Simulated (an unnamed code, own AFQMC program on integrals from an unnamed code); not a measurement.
**TiCH₂Cl₃O (quartet): quantum Monte Carlo beside coupled cluster as a fragment species, def2-SVP**

How near does AFQMC come to the top of the ladder for TiCH₂Cl₃O (quartet)?

Method: def2-SVP, frozen cores; program: unnamed code, Gaussian basis, and an in-house AFQMC program on its integrals; all values are calculated.

The runs, in order: CCSD(T) on UHF; PBE (unrestricted); CCSD(T) on UHF; MP2 on UHF; r2SCAN (unrestricted); PBE (unrestricted); r2SCAN (unrestricted); PBE0 (unrestricted); B3LYP (unrestricted); PBE0 (unrestricted); wB97M-V (unrestricted); B2PLYP (unrestricted); B3LYP (unrestricted); wB97M-V (unrestricted); B2PLYP (unrestricted); Phaseless AFQMC, CISD trial on UHF; Phaseless AFQMC, single-determinant trial on UHF.

4 further runs of the same task are left out: 4 that didn't finish.

### 1 What is computed

The geometry is a PBE0/def2-SVP stationary point (not a proven minimum).

8 atoms, charge 0, spin multiplicity 4.

Atoms are counted from 1 here; the program's logs count them from 0.

Bond lengths: C1–O2 1.319 Å, C1–H7 1.100 Å, C1–H8 1.096 Å, O2–Ti3 1.991 Å, Ti3–Cl4 2.200 Å, Ti3–Cl5 2.202 Å, Ti3–Cl6 2.335 Å. Angles: O2–C1–H7 114.4°, O2–C1–H8 117.8°, H7–C1–H8 120.3°, C1–O2–Ti3 154.6°, O2–Ti3–Cl4 112.4°, O2–Ti3–Cl5 112.4°, O2–Ti3–Cl6 68.7°, Cl4–Ti3–Cl5 120.2°, Cl4–Ti3–Cl6 115.3°, Cl5–Ti3–Cl6 116.5°.

### 2 CCSD(T) on UHF

Contents of in.yaml:

```yaml
crystal:
  periodic: [false, false, false]
  atoms:
    - {symbol: C, position_ang: [0.307606, -1.069971, 1.145370]}
    - {symbol: O, position_ang: [0.440599, -0.078491, 0.285364]}
    - {symbol: Ti, position_ang: [-0.192838, 1.175308, -1.125093]}
    - {symbol: Cl, position_ang: [-2.034379, 0.473528, -2.103608]}
    - {symbol: Cl, position_ang: [1.461970, 1.989479, -2.328920]}
    - {symbol: Cl, position_ang: [-0.478046, 2.084485, 1.007017]}
    - {symbol: H, position_ang: [0.795790, -2.006111, 0.837230]}
    - {symbol: H, position_ang: [0.218298, -0.817228, 2.207840]}
basis:
  gaussian: {orbitals: def2-SVP}
magnetization: {spin_polarized: true, initial_magnetization: 3}
correlation: {method: ccsd_t, electrons: outside_noble_gas, hamiltonian_folder: ham}
```

Started as:

```console
> dft run in.yaml --threads 1 --pin off --events-out ev --progress --plain --max-ram 15360MiB --backend cuda --devices 0, --max-vram 18GiB
```

What it wrote, shortened:

```text
Functional definition: HF
  name "HF"
  cite "Fock, Z. Phys. 61, 126 (1930) doi:10.1007/BF01340294"
  parent pbe
[...]
1206 factors; integrals over basis functions are off by at most 1.3e-3 eV
[...]
mean field -63683.16297207 eV, -2340.3130732255 hartree, gradient 1.5e-6 eV, S^2 3.772710; 11 other end points of the search recorded, 0 dependent functions left out
determinant -63683.16297207 eV, -2340.3130732255 hartree, with singles and doubles -63705.23458211 eV, -2341.1241899338 hartree
determinant -63680.25814300 eV, -2340.2063227259 hartree, with singles and doubles -63702.39438182 eV, -2341.0198144980 hartree
determinant -63679.91177275 eV, -2340.1935938542 hartree, with singles and doubles -63702.04685043 eV, -2341.0070429550 hartree
26 core orbitals not correlated: weight in the atoms' cores, before any rotation towards them, 0.996 or more for the frozen orbitals, at most 0.003 for the correlated occupied ones
reference -63683.16297207 eV, -2340.3130732255 hartree; 20, 17 occupied and 77, 80 virtual orbitals, 1206 factors
second order -20.20962651 eV of doubles, -0.00000000 eV of singles
cycle   1  -22.08049472 eV  change   -8.9e-3 eV  update   9.9e-3
[...]
cycle  12  -22.10966381 eV  change   -3.6e-5 eV  update   2.8e-5
perturbative correction -0.74729617 eV, -0.0274626277 hartree
Total energy: -63706.01993205 eV, -2341.1530510116 hartree
```

Run time: 15 s. Hardware: 1 × NVIDIA H100 80GB HBM3 with 1 thread of AMD EPYC 7R13 (Zen 3), shared host; peak host memory 3.5 GiB.

From the report: ⟨S²⟩ of the determinant 3.773 (pure quartet: 3.75); correlation -22.8570 eV; T1 0.037; largest double amplitude 0.02.

This run also writes the integrals to the folder ham.

### 3 PBE (unrestricted)

Changes to in.yaml since step 2:

```diff
@@ -14,2 +14,3 @@
 magnetization: {spin_polarized: true, initial_magnetization: 3}
-correlation: {method: ccsd_t, electrons: outside_noble_gas, hamiltonian_folder: ham}
+hamiltonian: {xc: {name: PBE}}
+output: {orbitals: {seedname: orbitals}}
```

Started as:

```console
> dft run in.yaml --threads 1 --pin off --events-out ev --progress --plain --max-ram 5120MiB --backend cpu
```

What it wrote, shortened:

```text
Functional definition: PBE
  name "PBE"
  cite "Perdew, Burke & Ernzerhof, Phys. Rev. Lett. 77, 3865 (1996) doi:10.1103/PhysRevLett.77.3865"
  parent pbe
[...]
1382 factors; their error is unknown
[...]
mean field -63760.41612948 eV, -2343.1520743960 hartree, gradient 5.7e-6 eV, S^2 3.757467; 10 other end points of the search recorded, 0 dependent functions left out
reference -63760.41622335 eV, -2343.1520778457 hartree; 46, 43 occupied and 77, 80 virtual orbitals, 1382 factors
Total energy: -63760.41622335 eV, -2343.1520778457 hartree
```

It took 28 s on 1 thread of AMD EPYC 7R13 (Zen 3), shared host; peak memory 3.5 GiB.

From the report: ⟨S²⟩ of the determinant 3.757 (pure quartet: 3.75).

### 4 CCSD(T) on UHF

Changes to in.yaml since step 3:

```diff
@@ -12,5 +12,4 @@
 basis:
-  gaussian: {orbitals: def2-SVP}
+  gaussian: {orbitals: def2-TZVPP}
 magnetization: {spin_polarized: true, initial_magnetization: 3}
-hamiltonian: {xc: {name: PBE}}
-output: {orbitals: {seedname: orbitals}}
+correlation: {method: ccsd_t, electrons: outside_noble_gas}
```

Started as:

```console
> dft run in.yaml --threads 1 --pin off --events-out ev --progress --plain --max-ram 15360MiB --backend cuda --devices 0, --max-vram 18GiB
```

What it wrote, shortened:

```text
Functional definition: HF
  name "HF"
  cite "Fock, Z. Phys. 61, 126 (1930) doi:10.1007/BF01340294"
  parent pbe
[...]
1746 factors; integrals over basis functions are off by at most 9.2e-4 eV
[...]
mean field -63702.96429607 eV, -2341.0407584606 hartree, gradient 3.1e-6 eV, S^2 3.776975; 9 other end points of the search recorded, 0 dependent functions left out
26 core orbitals not correlated: weight in the atoms' cores, before any rotation towards them, 0.995 or more for the frozen orbitals, at most 0.004 for the correlated occupied ones
reference -63702.96429607 eV, -2341.0407584606 hartree; 20, 17 occupied and 234, 237 virtual orbitals, 1746 factors
second order -27.43293684 eV of doubles, -0.00000000 eV of singles
cycle   1  -28.36694153 eV  change   -9.3e-1 eV  update   1.7e-1
[...]
cycle  17  -29.51856124 eV  change   -2.2e-5 eV  update   3.2e-5
perturbative correction -1.44625739 eV, -0.0531489788 hartree
Total energy: -63733.92911470 eV, -2342.1786945566 hartree
```

Run time: 39 s. Hardware: 1 × NVIDIA H100 80GB HBM3 with 1 thread of AMD EPYC 7R13 (Zen 3), shared host; peak host memory 3.5 GiB.

From the report: ⟨S²⟩ of the determinant 3.777 (pure quartet: 3.75); correlation -30.9648 eV; T1 0.036; largest double amplitude 0.02.

### 5 MP2 on UHF

Changes to in.yaml since step 4:

```diff
@@ -12,4 +12,4 @@
 basis:
-  gaussian: {orbitals: def2-TZVPP}
+  gaussian: {orbitals: "def2-QZVPP.json"}
 magnetization: {spin_polarized: true, initial_magnetization: 3}
-correlation: {method: ccsd_t, electrons: outside_noble_gas}
+correlation: {method: mp2, electrons: outside_noble_gas}
```

Same command.

What it wrote, shortened:

```text
Functional definition: HF
  name "HF"
  cite "Fock, Z. Phys. 61, 126 (1930) doi:10.1007/BF01340294"
  parent pbe
[...]
2906 factors; integrals over basis functions are off by at most 9.8e-4 eV
[...]
mean field -63704.58178108 eV, -2341.1001999383 hartree, gradient 5.5e-6 eV, S^2 3.777566; 11 other end points of the search recorded, 0 dependent functions left out
26 core orbitals not correlated: weight in the atoms' cores, before any rotation towards them, 0.995 or more for the frozen orbitals, at most 0.004 for the correlated occupied ones
reference -63704.58178108 eV, -2341.1001999383 hartree; 20, 17 occupied and 431, 434 virtual orbitals, 2906 factors
second order -29.93735223 eV of doubles, -0.00000000 eV of singles
Total energy: -63734.51913331 eV, -2342.2003773405 hartree
```

It took 15 s on 1 × NVIDIA H100 80GB HBM3 with 1 thread of AMD EPYC 7R13 (Zen 3), shared host; peak host memory 3.5 GiB.

From the report: ⟨S²⟩ of the determinant 3.778 (pure quartet: 3.75).

### 6 r2SCAN (unrestricted)

Changes to in.yaml since step 5:

```diff
@@ -12,4 +12,4 @@
 basis:
-  gaussian: {orbitals: "def2-QZVPP.json"}
+  gaussian: {orbitals: def2-SVP}
 magnetization: {spin_polarized: true, initial_magnetization: 3}
-correlation: {method: mp2, electrons: outside_noble_gas}
+hamiltonian: {xc: {name: r2SCAN}}
```

Started as:

```console
> dft run in.yaml --threads 1 --pin off --events-out ev --progress --plain --max-ram 5120MiB --backend cpu
```

What it wrote, shortened:

```text
Functional definition: r2SCAN
  name "r2SCAN"
  cite "Furness, Kaplan, Ning, Perdew & Sun, J. Phys. Chem. Lett. 11, 8208 (2020) doi:10.1021/acs.jpclett.0c02405"
  cite "Furness, Kaplan, Ning, Perdew & Sun, J. Phys. Chem. Lett. 11, 9248 (2020) doi:10.1021/acs.jpclett.0c03077"
  parent r2scan
[...]
1382 factors; their error is unknown
[...]
mean field -63780.94263959 eV, -2343.9064097291 hartree, gradient 1.9e-5 eV, S^2 3.763285; 10 other end points of the search recorded, 0 dependent functions left out
reference -63780.94268924 eV, -2343.9064115539 hartree; 46, 43 occupied and 77, 80 virtual orbitals, 1382 factors
Total energy: -63780.94268924 eV, -2343.9064115539 hartree
```

Wall time 49 s (1 thread of AMD EPYC 7R13 (Zen 3), shared host); peak memory 3.5 GiB.

From the report: ⟨S²⟩ of the determinant 3.763 (pure quartet: 3.75).

### 7 PBE (unrestricted)

Changes to in.yaml since step 6:

```diff
@@ -12,4 +12,5 @@
 basis:
-  gaussian: {orbitals: def2-SVP}
+  gaussian: {orbitals: def2-TZVP}
 magnetization: {spin_polarized: true, initial_magnetization: 3}
-hamiltonian: {xc: {name: r2SCAN}}
+hamiltonian: {xc: {name: PBE}}
+output: {orbitals: {seedname: orbitals}}
```

Started as:

```console
> dft run in.yaml --threads 1 --pin off --events-out ev --progress --plain --max-ram 15360MiB --backend cuda --devices 0, --max-vram 18GiB
```

What it wrote:

```text
Functional definition: PBE
  name "PBE"
  cite "Perdew, Burke & Ernzerhof, Phys. Rev. Lett. 77, 3865 (1996) doi:10.1103/PhysRevLett.77.3865"
  parent pbe
  parameter kappa = 0.804
  parameter beta = 0.06672455060314922
  exchange = pbe_x(kappa = kappa, mu = beta*pi^2/3)
  correlation = pbe_c(beta = beta)
1600 factors; their error is unknown
mean field evaluation 1: about -63766.1013 eV, gradient 5.6e1 eV
mean field evaluation 2: about -63667.7231 eV, gradient 1.4e2 eV
mean field evaluation 4: about -63762.4518 eV, gradient 6.2e1 eV
mean field evaluation 8: about -63775.7068 eV, gradient 2.9e1 eV
mean field evaluation 16: about -63780.0747 eV, gradient 4.7e-5 eV
mean field evaluation 32: about -63776.4680 eV, gradient 1.7e1 eV
mean field evaluation 64: about -63778.3259 eV, gradient 4.6e0 eV
mean field -63780.07473810 eV, -2343.8745149378 hartree, gradient 5.1e-6 eV, S^2 3.757992; 6 other end points of the search recorded, 0 dependent functions left out
reference -63780.07479194 eV, -2343.8745169163 hartree; 46, 43 occupied and 184, 187 virtual orbitals, 1600 factors
Total energy: -63780.07479194 eV, -2343.8745169163 hartree
```

Run time: 6.5 s. Hardware: 1 × NVIDIA H100 80GB HBM3 with 1 thread of AMD EPYC 7R13 (Zen 3), shared host; peak host memory 3.5 GiB.

From the report: ⟨S²⟩ of the determinant 3.758 (pure quartet: 3.75).

### 8 r2SCAN (unrestricted)

Changes to in.yaml since step 7:

```diff
@@ -14,3 +14,2 @@
 magnetization: {spin_polarized: true, initial_magnetization: 3}
-hamiltonian: {xc: {name: PBE}}
-output: {orbitals: {seedname: orbitals}}
+hamiltonian: {xc: {name: r2SCAN}}
```

The command is unchanged.

What it wrote, shortened:

```text
Functional definition: r2SCAN
  name "r2SCAN"
  cite "Furness, Kaplan, Ning, Perdew & Sun, J. Phys. Chem. Lett. 11, 8208 (2020) doi:10.1021/acs.jpclett.0c02405"
  cite "Furness, Kaplan, Ning, Perdew & Sun, J. Phys. Chem. Lett. 11, 9248 (2020) doi:10.1021/acs.jpclett.0c03077"
  parent r2scan
[...]
1600 factors; their error is unknown
[...]
mean field -63800.21270853 eV, -2344.6145717011 hartree, gradient 1.9e-5 eV, S^2 3.764896; 10 other end points of the search recorded, 0 dependent functions left out
reference -63800.21272645 eV, -2344.6145723597 hartree; 46, 43 occupied and 184, 187 virtual orbitals, 1600 factors
Total energy: -63800.21272645 eV, -2344.6145723597 hartree
```

Wall time 8.5 s (1 × NVIDIA H100 80GB HBM3 with 1 thread of AMD EPYC 7R13 (Zen 3), shared host); peak host memory 3.5 GiB.

From the report: ⟨S²⟩ of the determinant 3.765 (pure quartet: 3.75).

### 9 PBE0 (unrestricted)

Changes to in.yaml since step 8:

```diff
@@ -14,2 +14,3 @@
 magnetization: {spin_polarized: true, initial_magnetization: 3}
-hamiltonian: {xc: {name: r2SCAN}}
+hamiltonian: {xc: {name: PBE0}}
+output: {orbitals: {seedname: orbitals}}
```

Same command.

What it wrote:

```text
Functional definition: PBE0
  name "PBE0"
  cite "Adamo & Barone, J. Chem. Phys. 110, 6158 (1999) doi:10.1063/1.478522"
  cite "Perdew, Burke & Ernzerhof, Phys. Rev. Lett. 77, 3865 (1996) doi:10.1103/PhysRevLett.77.3865"
  parent pbe
  parameter a = 0.25
  parameter kappa = 0.804
  parameter beta = 0.06672455060314922
  exchange = (1 - a)*pbe_x(kappa = kappa, mu = beta*pi^2/3) + a*exact_x
  correlation = pbe_c(beta = beta)
1689 factors; their error is unknown
mean field evaluation 1: about -63777.7461 eV, gradient 3.4e1 eV
mean field evaluation 2: about -63761.6587 eV, gradient 6.9e1 eV
mean field evaluation 4: about -63782.7052 eV, gradient 8.7e0 eV
mean field evaluation 8: about -63783.0605 eV, gradient 3.0e-1 eV
mean field evaluation 16: about -63783.3002 eV, gradient 1.7e-2 eV
mean field evaluation 32: about -63783.3003 eV, gradient 2.9e-4 eV
mean field -63783.30028178 eV, -2343.9930514818 hartree, gradient 1.8e-5 eV, S^2 3.762334; 6 other end points of the search recorded, 0 dependent functions left out
reference -63783.30032016 eV, -2343.9930528922 hartree; 46, 43 occupied and 184, 187 virtual orbitals, 1689 factors
Total energy: -63783.30032016 eV, -2343.9930528922 hartree
```

Wall time 6 s (1 × NVIDIA H100 80GB HBM3 with 1 thread of AMD EPYC 7R13 (Zen 3), shared host); peak host memory 3.5 GiB.

From the report: ⟨S²⟩ of the determinant 3.762 (pure quartet: 3.75).

### 10 B3LYP (unrestricted)

Changes to in.yaml since step 9:

```diff
@@ -14,3 +14,2 @@
 magnetization: {spin_polarized: true, initial_magnetization: 3}
-hamiltonian: {xc: {name: PBE0}}
-output: {orbitals: {seedname: orbitals}}
+hamiltonian: {xc: {name: B3LYP}}
```

The command is unchanged.

What it wrote, shortened:

```text
Functional definition: B3LYP
  name "B3LYP"
  cite "Stephens, Devlin, Chabalowski & Frisch, J. Phys. Chem. 98, 11623 (1994) doi:10.1021/j100096a001"
  cite "Becke, Phys. Rev. A 38, 3098 (1988) doi:10.1103/PhysRevA.38.3098"
  cite "Lee, Yang & Parr, Phys. Rev. B 37, 785 (1988) doi:10.1103/PhysRevB.37.785"
  cite "Vosko, Wilk & Nusair, Can. J. Phys. 58, 1200 (1980) doi:10.1139/p80-159"
[...]
1671 factors; their error is unknown
[...]
mean field -63806.42463180 eV, -2344.8428556708 hartree, gradient 1.8e-5 eV, S^2 3.760387; 6 other end points of the search recorded, 0 dependent functions left out
reference -63806.42493989 eV, -2344.8428669928 hartree; 46, 43 occupied and 184, 187 virtual orbitals, 1671 factors
Total energy: -63806.42493989 eV, -2344.8428669928 hartree
```

It took 4.7 s on 1 × NVIDIA H100 80GB HBM3 with 1 thread of AMD EPYC 7R13 (Zen 3), shared host; peak host memory 3.5 GiB.

From the report: ⟨S²⟩ of the determinant 3.760 (pure quartet: 3.75).

### 11 PBE0 (unrestricted)

Changes to in.yaml since step 10:

```diff
@@ -12,4 +12,5 @@
 basis:
-  gaussian: {orbitals: def2-TZVP}
+  gaussian: {orbitals: def2-SVP}
 magnetization: {spin_polarized: true, initial_magnetization: 3}
-hamiltonian: {xc: {name: B3LYP}}
+hamiltonian: {xc: {name: PBE0}}
+output: {orbitals: {seedname: orbitals}}
```

Started as:

```console
> dft run in.yaml --threads 1 --pin off --events-out ev --progress --plain --max-ram 5120MiB --backend cpu
```

What it wrote, shortened:

```text
Functional definition: PBE0
  name "PBE0"
  cite "Adamo & Barone, J. Chem. Phys. 110, 6158 (1999) doi:10.1063/1.478522"
  cite "Perdew, Burke & Ernzerhof, Phys. Rev. Lett. 77, 3865 (1996) doi:10.1103/PhysRevLett.77.3865"
  parent pbe
[...]
1206 factors; integrals over basis functions are off by at most 1.3e-3 eV
[...]
mean field -63763.83739413 eV, -2343.2778035529 hartree, gradient 1.8e-5 eV, S^2 3.760720; 6 other end points of the search recorded, 0 dependent functions left out
reference -63763.83746717 eV, -2343.2778062370 hartree; 46, 43 occupied and 77, 80 virtual orbitals, 1206 factors
Total energy: -63763.83746717 eV, -2343.2778062370 hartree
```

Wall time 32 s (1 thread of AMD EPYC 7R13 (Zen 3), shared host); peak memory 3.5 GiB.

From the report: ⟨S²⟩ of the determinant 3.761 (pure quartet: 3.75).

### 12 wB97M-V (unrestricted)

Changes to in.yaml since step 11:

```diff
@@ -12,5 +12,5 @@
 basis:
-  gaussian: {orbitals: def2-SVP}
+  gaussian: {orbitals: def2-TZVP}
 magnetization: {spin_polarized: true, initial_magnetization: 3}
-hamiltonian: {xc: {name: PBE0}}
+hamiltonian: {xc: {name: wB97M-V}}
 output: {orbitals: {seedname: orbitals}}
```

Started as:

```console
> dft run in.yaml --threads 1 --pin off --events-out ev --progress --plain --max-ram 15360MiB --backend cuda --devices 0, --max-vram 18GiB
```

What it wrote, shortened:

```text
Functional definition: wB97M-V
  name "wB97M-V"
  cite "Mardirossian & Head-Gordon, J. Chem. Phys. 144, 214110 (2016) doi:10.1063/1.4952647"
  cite "Becke, J. Chem. Phys. 107, 8554 (1997) doi:10.1063/1.475007"
  cite "Vydrov & Van Voorhis, J. Chem. Phys. 133, 244103 (2010) doi:10.1063/1.3521275"
  # Of w^i u^j: cxij and so on, Table III.
[...]
  gx(w, u) = 1 - cx + cx01*u + cx10*w
  gss(w, u) = css00 + css04*u^4 + css10*w + css20*w^2 + css43*w^4*u^3
  gos(w, u) = cos00 + cos10*w + (cos20 + cos21*u)*w^2 + (cos60 + cos61*u)*w^6
[...]
      + integral(e_c_pw_mod_opposite_spin*gos(b97_w_opposite, b97_u_opposite)) + vv10(b, c)
1659 factors; their error is unknown
316 factors; integrals over basis functions are off by at most 1.1e-5 eV
[...]
mean field -63799.84370332 eV, -2344.6010110099 hartree, gradient 1.7e-5 eV, S^2 3.759511; 6 other end points of the search recorded, 0 dependent functions left out
reference -63799.84376162 eV, -2344.6010131523 hartree; 46, 43 occupied and 184, 187 virtual orbitals, 1659 factors
Total energy: -63799.84376162 eV, -2344.6010131523 hartree
```

Run time: 14 s. Hardware: 1 × NVIDIA H100 80GB HBM3 with 1 thread of AMD EPYC 7R13 (Zen 3), shared host; peak host memory 3.5 GiB.

From the report: ⟨S²⟩ of the determinant 3.760 (pure quartet: 3.75).

### 13 B2PLYP (unrestricted)

Changes to in.yaml since step 12:

```diff
@@ -14,3 +14,3 @@
 magnetization: {spin_polarized: true, initial_magnetization: 3}
-hamiltonian: {xc: {name: wB97M-V}}
-output: {orbitals: {seedname: orbitals}}
+hamiltonian: {xc: {name: B2PLYP}}
+correlation: {electrons: outside_noble_gas}
```

Same command.

What it wrote, shortened:

```text
Functional definition: B2PLYP
  name "B2PLYP"
  cite "Grimme, J. Chem. Phys. 124, 034108 (2006) doi:10.1063/1.2148954"
  cite "Becke, Phys. Rev. A 38, 3098 (1988) doi:10.1103/PhysRevA.38.3098"
  cite "Lee, Yang & Parr, Phys. Rev. B 37, 785 (1988) doi:10.1103/PhysRevB.37.785"
[...]
1543 factors; integrals over basis functions are off by at most 1.4e-3 eV
[...]
mean field -63775.35298600 eV, -2343.7009937488 hartree, gradient 2.2e-6 eV, S^2 3.769315; 6 other end points of the search recorded, 0 dependent functions left out
26 core orbitals not correlated: weight in the atoms' cores, before any rotation towards them, 0.996 or more for the frozen orbitals, at most 0.002 for the correlated occupied ones
reference -63775.35317978 eV, -2343.7010008698 hartree; 20, 17 occupied and 184, 187 virtual orbitals, 1543 factors
second order -34.50761113 eV of doubles, -0.00000000 eV of singles
Total energy: -63784.67023478 eV, -2344.0433963259 hartree
```

It took 8.5 s on 1 × NVIDIA H100 80GB HBM3 with 1 thread of AMD EPYC 7R13 (Zen 3), shared host; peak host memory 3.5 GiB.

From the report: ⟨S²⟩ of the determinant 3.769 (pure quartet: 3.75).

### 14 B3LYP (unrestricted)

Changes to in.yaml since step 13:

```diff
@@ -12,5 +12,4 @@
 basis:
-  gaussian: {orbitals: def2-TZVP}
+  gaussian: {orbitals: def2-SVP}
 magnetization: {spin_polarized: true, initial_magnetization: 3}
-hamiltonian: {xc: {name: B2PLYP}}
-correlation: {electrons: outside_noble_gas}
+hamiltonian: {xc: {name: B3LYP}}
```

Started as:

```console
> dft run in.yaml --threads 1 --pin off --events-out ev --progress --plain --max-ram 5120MiB --backend cpu
```

What it wrote, shortened:

```text
Functional definition: B3LYP
  name "B3LYP"
  cite "Stephens, Devlin, Chabalowski & Frisch, J. Phys. Chem. 98, 11623 (1994) doi:10.1021/j100096a001"
  cite "Becke, Phys. Rev. A 38, 3098 (1988) doi:10.1103/PhysRevA.38.3098"
  cite "Lee, Yang & Parr, Phys. Rev. B 37, 785 (1988) doi:10.1103/PhysRevB.37.785"
  cite "Vosko, Wilk & Nusair, Can. J. Phys. 58, 1200 (1980) doi:10.1139/p80-159"
[...]
1206 factors; integrals over basis functions are off by at most 1.3e-3 eV
[...]
mean field -63786.72520100 eV, -2344.1189149415 hartree, gradient 1.8e-5 eV, S^2 3.759062; 6 other end points of the search recorded, 0 dependent functions left out
reference -63786.72556398 eV, -2344.1189282808 hartree; 46, 43 occupied and 77, 80 virtual orbitals, 1206 factors
Total energy: -63786.72556398 eV, -2344.1189282808 hartree
```

It took 26 s on 1 thread of AMD EPYC 7R13 (Zen 3), shared host; peak memory 3.5 GiB.

From the report: ⟨S²⟩ of the determinant 3.759 (pure quartet: 3.75).

[end of part 1 of 2]
